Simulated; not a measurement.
# LiAsH₂ (triplet): wB97M-V, B2PLYP over vertical spin and charge gaps, def2-QZVPP

Aim: run LiAsH₂ (triplet) with these functionals over vertical spin and charge gaps, and hold them against the top wave-function level at the same points.

Program: an electronic-structure code, Gaussian basis. Level of theory: def2-QZVPP, all electrons in the functionals, frozen cores in the correlation of double hybrids and RPA. These are calculated values, not measurements.

To be run: wB97M-V, B2PLYP, at charge 0, triplet; charge 0, singlet; charge 0, quintet; charge 1, doublet; charge 1, quartet.

10 further runs of the same task are left out: 10 set aside as unsound or not needed.

### Step 1. The geometry

The geometry is a PBE0/def2-TZVP stationary point (not a proven minimum). No spin-orbit coupling is included. The filled d shell of As may be among the frozen orbitals whatever the setting's name suggests; the logs give the count.

4 atoms, charge 0, spin multiplicity 3.

Atoms are counted from 1 here; the program's logs count them from 0.

Bond lengths: As1–H3 1.534 Å, As1–H4 1.523 Å. Angles: H3–As1–H4 91.7°.

No dispersion term is added; wB97M-V holds VV10 nonlocal correlation.

The geometry shown and the zero of energy belong to the point charge 0, triplet. The yardstick, RCCSD(T), and other wave-function levels (R restricted, U unrestricted, valence and pair active spaces) come from earlier runs.

### Step 2. wB97M-V, charge 0, triplet

File in.yaml:

```yaml
crystal:
  periodic: [false, false, false]
  atoms:
    - {symbol: As, position_ang: [0.000000, 0.016240, 0.258174]}
    - {symbol: Li, position_ang: [0.000000, -0.004460, -3.116419]}
    - {symbol: H, position_ang: [0.000000, 0.310505, 1.764069]}
    - {symbol: H, position_ang: [0.000000, -1.486919, 0.506150]}
basis:
  gaussian: {orbitals: "def2-QZVPP.json"}
magnetization: {spin_polarized: true, initial_magnetization: 2}
hamiltonian: {xc: {name: wB97M-V}}
output: {orbitals: {seedname: orbitals}}
```

On the command line:

```sh
> dft run in.yaml --threads 1 --pin off --events-out ev --progress --plain --max-ram 2393MiB
```

Standard output:

```text
Functional definition: wB97M-V
  name "wB97M-V"
  cite "Mardirossian & Head-Gordon, J. Chem. Phys. 144, 214110 (2016) doi:10.1063/1.4952647"
  cite "Becke, J. Chem. Phys. 107, 8554 (1997) doi:10.1063/1.475007"
  cite "Vydrov & Van Voorhis, J. Chem. Phys. 133, 244103 (2010) doi:10.1063/1.3521275"
  # Of w^i u^j: cxij and so on, Table III.
  parameter omega = 0.3/bohr
  parameter cx = 0.15
  parameter cx01 = 1.007
  parameter cx10 = 0.259
  parameter css00 = 0.443
  parameter css04 = -1.437
  parameter css10 = -4.535
  parameter css20 = -3.390
  parameter css43 = 4.278
  parameter cos00 = 1.000
  parameter cos10 = 1.358
  parameter cos20 = 2.924
  parameter cos21 = -8.812
  parameter cos60 = -1.390
  parameter cos61 = 9.142
  parameter b = 6.0
  parameter c = 0.01
  gx(w, u) = 1 - cx + cx01*u + cx10*w
  gss(w, u) = css00 + css04*u^4 + css10*w + css20*w^2 + css43*w^4*u^3
  gos(w, u) = cos00 + cos10*w + (cos20 + cos21*u)*w^2 + (cos60 + cos61*u)*w^6
  exchange = spin_sum(e_x_unif_sr(omega)*gx(b97_w, b97_u_x)) + cx*exact_x_sr(omega) + exact_x_lr(omega)
  correlation = spin_sum(e_c_pw_mod_same_spin*gss(b97_w, b97_u_same))
      + integral(e_c_pw_mod_opposite_spin*gos(b97_w_opposite, b97_u_opposite)) + vv10(b, c)
818 factors; their error is unknown
231 factors; integrals over basis functions are off by at most 1.1e-4 eV
mean field evaluation 1: about -61073.4481 eV, gradient 7.1e0 eV
mean field evaluation 2: about -61073.7218 eV, gradient 4.4e0 eV
mean field evaluation 4: about -61073.7833 eV, gradient 3.7e-1 eV
mean field evaluation 8: about -61073.8574 eV, gradient 1.8e-1 eV
mean field evaluation 16: about -61073.8576 eV, gradient 1.3e-4 eV
mean field -61073.85757391 eV, -2244.4228684938 hartree, gradient 3.9e-5 eV, S^2 2.003224; 0 other end points of the search recorded, 0 dependent functions left out
reference -61073.85762447 eV, -2244.4228703518 hartree; 20, 18 occupied and 164, 166 virtual orbitals, 818 factors
Total energy: -61073.85762447 eV, -2244.4228703518 hartree
```

It took 25 s on 1 thread of Arm Neoverse V2, shared host; peak memory 0.55 GiB.

From the report: ⟨S²⟩ of the determinant 2.003 (pure triplet: 2.00).

### Step 3. wB97M-V, charge 0, singlet

Edit in.yaml of step 2 so:

```diff
@@ -9,3 +9,3 @@
   gaussian: {orbitals: "def2-QZVPP.json"}
-magnetization: {spin_polarized: true, initial_magnetization: 2}
+magnetization: {spin_polarized: true, initial_magnetization: 0}
 hamiltonian: {xc: {name: wB97M-V}}
```

The command is unchanged.

Standard output:

```text
Functional definition: wB97M-V
  name "wB97M-V"
  cite "Mardirossian & Head-Gordon, J. Chem. Phys. 144, 214110 (2016) doi:10.1063/1.4952647"
  cite "Becke, J. Chem. Phys. 107, 8554 (1997) doi:10.1063/1.475007"
  cite "Vydrov & Van Voorhis, J. Chem. Phys. 133, 244103 (2010) doi:10.1063/1.3521275"
  # Of w^i u^j: cxij and so on, Table III.
  parameter omega = 0.3/bohr
  parameter cx = 0.15
  parameter cx01 = 1.007
  parameter cx10 = 0.259
  parameter css00 = 0.443
  parameter css04 = -1.437
  parameter css10 = -4.535
  parameter css20 = -3.390
  parameter css43 = 4.278
  parameter cos00 = 1.000
  parameter cos10 = 1.358
  parameter cos20 = 2.924
  parameter cos21 = -8.812
  parameter cos60 = -1.390
  parameter cos61 = 9.142
  parameter b = 6.0
  parameter c = 0.01
  gx(w, u) = 1 - cx + cx01*u + cx10*w
  gss(w, u) = css00 + css04*u^4 + css10*w + css20*w^2 + css43*w^4*u^3
  gos(w, u) = cos00 + cos10*w + (cos20 + cos21*u)*w^2 + (cos60 + cos61*u)*w^6
  exchange = spin_sum(e_x_unif_sr(omega)*gx(b97_w, b97_u_x)) + cx*exact_x_sr(omega) + exact_x_lr(omega)
  correlation = spin_sum(e_c_pw_mod_same_spin*gss(b97_w, b97_u_same))
      + integral(e_c_pw_mod_opposite_spin*gos(b97_w_opposite, b97_u_opposite)) + vv10(b, c)
818 factors; their error is unknown
231 factors; integrals over basis functions are off by at most 1.1e-4 eV
mean field evaluation 1: about -61073.0733 eV, gradient 1.0e1 eV
mean field evaluation 2: about -61073.8886 eV, gradient 6.8e0 eV
mean field evaluation 4: about -61074.1104 eV, gradient 5.3e-1 eV
mean field evaluation 8: about -61074.1875 eV, gradient 1.8e-1 eV
mean field evaluation 16: about -61074.1877 eV, gradient 3.1e-4 eV
mean field evaluation 32: about -61073.2991 eV, gradient 6.5e0 eV
mean field -61074.18771248 eV, -2244.4350008624 hartree, gradient 8.9e-6 eV, S^2 0.000000; 2 other end points of the search recorded, 0 dependent functions left out
reference -61074.18777667 eV, -2244.4350032212 hartree; 19, 19 occupied and 165, 165 virtual orbitals, 818 factors
Total energy: -61074.18777667 eV, -2244.4350032212 hartree
```

Run time: 63 s. Hardware: 1 thread of Arm Neoverse V2, shared host; peak memory 0.71 GiB.

From the report: ⟨S²⟩ of the determinant 0.000 (pure singlet: 0.00).

From charge 0, triplet: -7.6 kcal/mol.

### Step 4. wB97M-V, charge 0, quintet

Edit in.yaml of step 3 so:

```diff
@@ -9,3 +9,3 @@
   gaussian: {orbitals: "def2-QZVPP.json"}
-magnetization: {spin_polarized: true, initial_magnetization: 0}
+magnetization: {spin_polarized: true, initial_magnetization: 4}
 hamiltonian: {xc: {name: wB97M-V}}
```

Same command.

Standard output:

```text
Functional definition: wB97M-V
  name "wB97M-V"
  cite "Mardirossian & Head-Gordon, J. Chem. Phys. 144, 214110 (2016) doi:10.1063/1.4952647"
  cite "Becke, J. Chem. Phys. 107, 8554 (1997) doi:10.1063/1.475007"
  cite "Vydrov & Van Voorhis, J. Chem. Phys. 133, 244103 (2010) doi:10.1063/1.3521275"
  # Of w^i u^j: cxij and so on, Table III.
  parameter omega = 0.3/bohr
  parameter cx = 0.15
  parameter cx01 = 1.007
  parameter cx10 = 0.259
  parameter css00 = 0.443
  parameter css04 = -1.437
  parameter css10 = -4.535
  parameter css20 = -3.390
  parameter css43 = 4.278
  parameter cos00 = 1.000
  parameter cos10 = 1.358
  parameter cos20 = 2.924
  parameter cos21 = -8.812
  parameter cos60 = -1.390
  parameter cos61 = 9.142
  parameter b = 6.0
  parameter c = 0.01
  gx(w, u) = 1 - cx + cx01*u + cx10*w
  gss(w, u) = css00 + css04*u^4 + css10*w + css20*w^2 + css43*w^4*u^3
  gos(w, u) = cos00 + cos10*w + (cos20 + cos21*u)*w^2 + (cos60 + cos61*u)*w^6
  exchange = spin_sum(e_x_unif_sr(omega)*gx(b97_w, b97_u_x)) + cx*exact_x_sr(omega) + exact_x_lr(omega)
  correlation = spin_sum(e_c_pw_mod_same_spin*gss(b97_w, b97_u_same))
      + integral(e_c_pw_mod_opposite_spin*gos(b97_w_opposite, b97_u_opposite)) + vv10(b, c)
818 factors; their error is unknown
231 factors; integrals over basis functions are off by at most 1.1e-4 eV
mean field evaluation 1: about -61067.1698 eV, gradient 1.0e1 eV
mean field evaluation 2: about -61067.5824 eV, gradient 7.9e0 eV
mean field evaluation 4: about -61067.7062 eV, gradient 6.2e-1 eV
mean field evaluation 8: about -61067.7819 eV, gradient 1.9e-1 eV
mean field evaluation 16: about -61067.7838 eV, gradient 4.5e-3 eV
mean field evaluation 32: about -61067.3035 eV, gradient 3.1e0 eV
mean field -61067.78380085 eV, -2244.1996614505 hartree, gradient 3.7e-5 eV, S^2 6.002870; 2 other end points of the search recorded, 0 dependent functions left out
reference -61067.78384797 eV, -2244.1996631825 hartree; 21, 17 occupied and 163, 167 virtual orbitals, 818 factors
Total energy: -61067.78384797 eV, -2244.1996631825 hartree
```

It took 65 s on 1 thread of Arm Neoverse V2, shared host; peak memory 0.71 GiB.

From the report: ⟨S²⟩ of the determinant 6.003 (pure quintet: 6.00).

From charge 0, triplet: +140.1 kcal/mol.

### Step 5. wB97M-V, charge 1, doublet

Edit in.yaml of step 4 so:

```diff
@@ -9,3 +9,4 @@
   gaussian: {orbitals: "def2-QZVPP.json"}
-magnetization: {spin_polarized: true, initial_magnetization: 4}
+total_charge: 1
+magnetization: {spin_polarized: true, initial_magnetization: 1}
 hamiltonian: {xc: {name: wB97M-V}}
```

Same command.

Standard output:

```text
Functional definition: wB97M-V
  name "wB97M-V"
  cite "Mardirossian & Head-Gordon, J. Chem. Phys. 144, 214110 (2016) doi:10.1063/1.4952647"
  cite "Becke, J. Chem. Phys. 107, 8554 (1997) doi:10.1063/1.475007"
  cite "Vydrov & Van Voorhis, J. Chem. Phys. 133, 244103 (2010) doi:10.1063/1.3521275"
  # Of w^i u^j: cxij and so on, Table III.
  parameter omega = 0.3/bohr
  parameter cx = 0.15
  parameter cx01 = 1.007
  parameter cx10 = 0.259
  parameter css00 = 0.443
  parameter css04 = -1.437
  parameter css10 = -4.535
  parameter css20 = -3.390
  parameter css43 = 4.278
  parameter cos00 = 1.000
  parameter cos10 = 1.358
  parameter cos20 = 2.924
  parameter cos21 = -8.812
  parameter cos60 = -1.390
  parameter cos61 = 9.142
  parameter b = 6.0
  parameter c = 0.01
  gx(w, u) = 1 - cx + cx01*u + cx10*w
  gss(w, u) = css00 + css04*u^4 + css10*w + css20*w^2 + css43*w^4*u^3
  gos(w, u) = cos00 + cos10*w + (cos20 + cos21*u)*w^2 + (cos60 + cos61*u)*w^6
  exchange = spin_sum(e_x_unif_sr(omega)*gx(b97_w, b97_u_x)) + cx*exact_x_sr(omega) + exact_x_lr(omega)
  correlation = spin_sum(e_c_pw_mod_same_spin*gss(b97_w, b97_u_same))
      + integral(e_c_pw_mod_opposite_spin*gos(b97_w_opposite, b97_u_opposite)) + vv10(b, c)
818 factors; their error is unknown
231 factors; integrals over basis functions are off by at most 1.1e-4 eV
mean field evaluation 1: about -61067.9190 eV, gradient 1.2e1 eV
mean field evaluation 2: about -61068.6422 eV, gradient 9.7e0 eV
mean field evaluation 4: about -61068.7955 eV, gradient 3.8e-1 eV
mean field evaluation 8: about -61068.8680 eV, gradient 1.7e-1 eV
mean field evaluation 16: about -61068.8680 eV, gradient 7.0e-5 eV
mean field -61068.86804900 eV, -2244.2395068352 hartree, gradient 2.5e-5 eV, S^2 0.753434; 0 other end points of the search recorded, 0 dependent functions left out
reference -61068.86809680 eV, -2244.2395085919 hartree; 19, 18 occupied and 165, 166 virtual orbitals, 818 factors
Total energy: -61068.86809680 eV, -2244.2395085919 hartree
```

Run time: 22 s. Hardware: 1 thread of Arm Neoverse V2, shared host; peak memory 0.54 GiB.

From the report: ⟨S²⟩ of the determinant 0.753 (pure doublet: 0.75).

From charge 0, triplet: +115.1 kcal/mol.

### Step 6. wB97M-V, charge 1, quartet

Edit in.yaml of step 5 so:

```diff
@@ -10,3 +10,3 @@
 total_charge: 1
-magnetization: {spin_polarized: true, initial_magnetization: 1}
+magnetization: {spin_polarized: true, initial_magnetization: 3}
 hamiltonian: {xc: {name: wB97M-V}}
```

Same command.

Standard output:

```text
Functional definition: wB97M-V
  name "wB97M-V"
  cite "Mardirossian & Head-Gordon, J. Chem. Phys. 144, 214110 (2016) doi:10.1063/1.4952647"
  cite "Becke, J. Chem. Phys. 107, 8554 (1997) doi:10.1063/1.475007"
  cite "Vydrov & Van Voorhis, J. Chem. Phys. 133, 244103 (2010) doi:10.1063/1.3521275"
  # Of w^i u^j: cxij and so on, Table III.
  parameter omega = 0.3/bohr
  parameter cx = 0.15
  parameter cx01 = 1.007
  parameter cx10 = 0.259
  parameter css00 = 0.443
  parameter css04 = -1.437
  parameter css10 = -4.535
  parameter css20 = -3.390
  parameter css43 = 4.278
  parameter cos00 = 1.000
  parameter cos10 = 1.358
  parameter cos20 = 2.924
  parameter cos21 = -8.812
  parameter cos60 = -1.390
  parameter cos61 = 9.142
  parameter b = 6.0
  parameter c = 0.01
  gx(w, u) = 1 - cx + cx01*u + cx10*w
  gss(w, u) = css00 + css04*u^4 + css10*w + css20*w^2 + css43*w^4*u^3
  gos(w, u) = cos00 + cos10*w + (cos20 + cos21*u)*w^2 + (cos60 + cos61*u)*w^6
  exchange = spin_sum(e_x_unif_sr(omega)*gx(b97_w, b97_u_x)) + cx*exact_x_sr(omega) + exact_x_lr(omega)
  correlation = spin_sum(e_c_pw_mod_same_spin*gss(b97_w, b97_u_same))
      + integral(e_c_pw_mod_opposite_spin*gos(b97_w_opposite, b97_u_opposite)) + vv10(b, c)
818 factors; their error is unknown
231 factors; integrals over basis functions are off by at most 1.1e-4 eV
mean field evaluation 1: about -61062.1742 eV, gradient 1.3e1 eV
mean field evaluation 2: about -61063.2544 eV, gradient 9.6e0 eV
mean field evaluation 4: about -61063.5155 eV, gradient 9.3e-1 eV
mean field evaluation 8: about -61063.5387 eV, gradient 7.6e-2 eV
mean field evaluation 16: about -61063.6074 eV, gradient 3.5e-3 eV
mean field -61063.60739191 eV, -2244.0461812531 hartree, gradient 4.8e-5 eV, S^2 3.753207; 0 other end points of the search recorded, 0 dependent functions left out
reference -61063.60745136 eV, -2244.0461834376 hartree; 20, 17 occupied and 164, 167 virtual orbitals, 818 factors
Total energy: -61063.60745136 eV, -2244.0461834376 hartree
```

Run time: 27 s. Hardware: 1 thread of Arm Neoverse V2, shared host; peak memory 0.54 GiB.

From the report: ⟨S²⟩ of the determinant 3.753 (pure quartet: 3.75).

From charge 0, triplet: +236.4 kcal/mol.

(Part 1 of 2 ends here.)
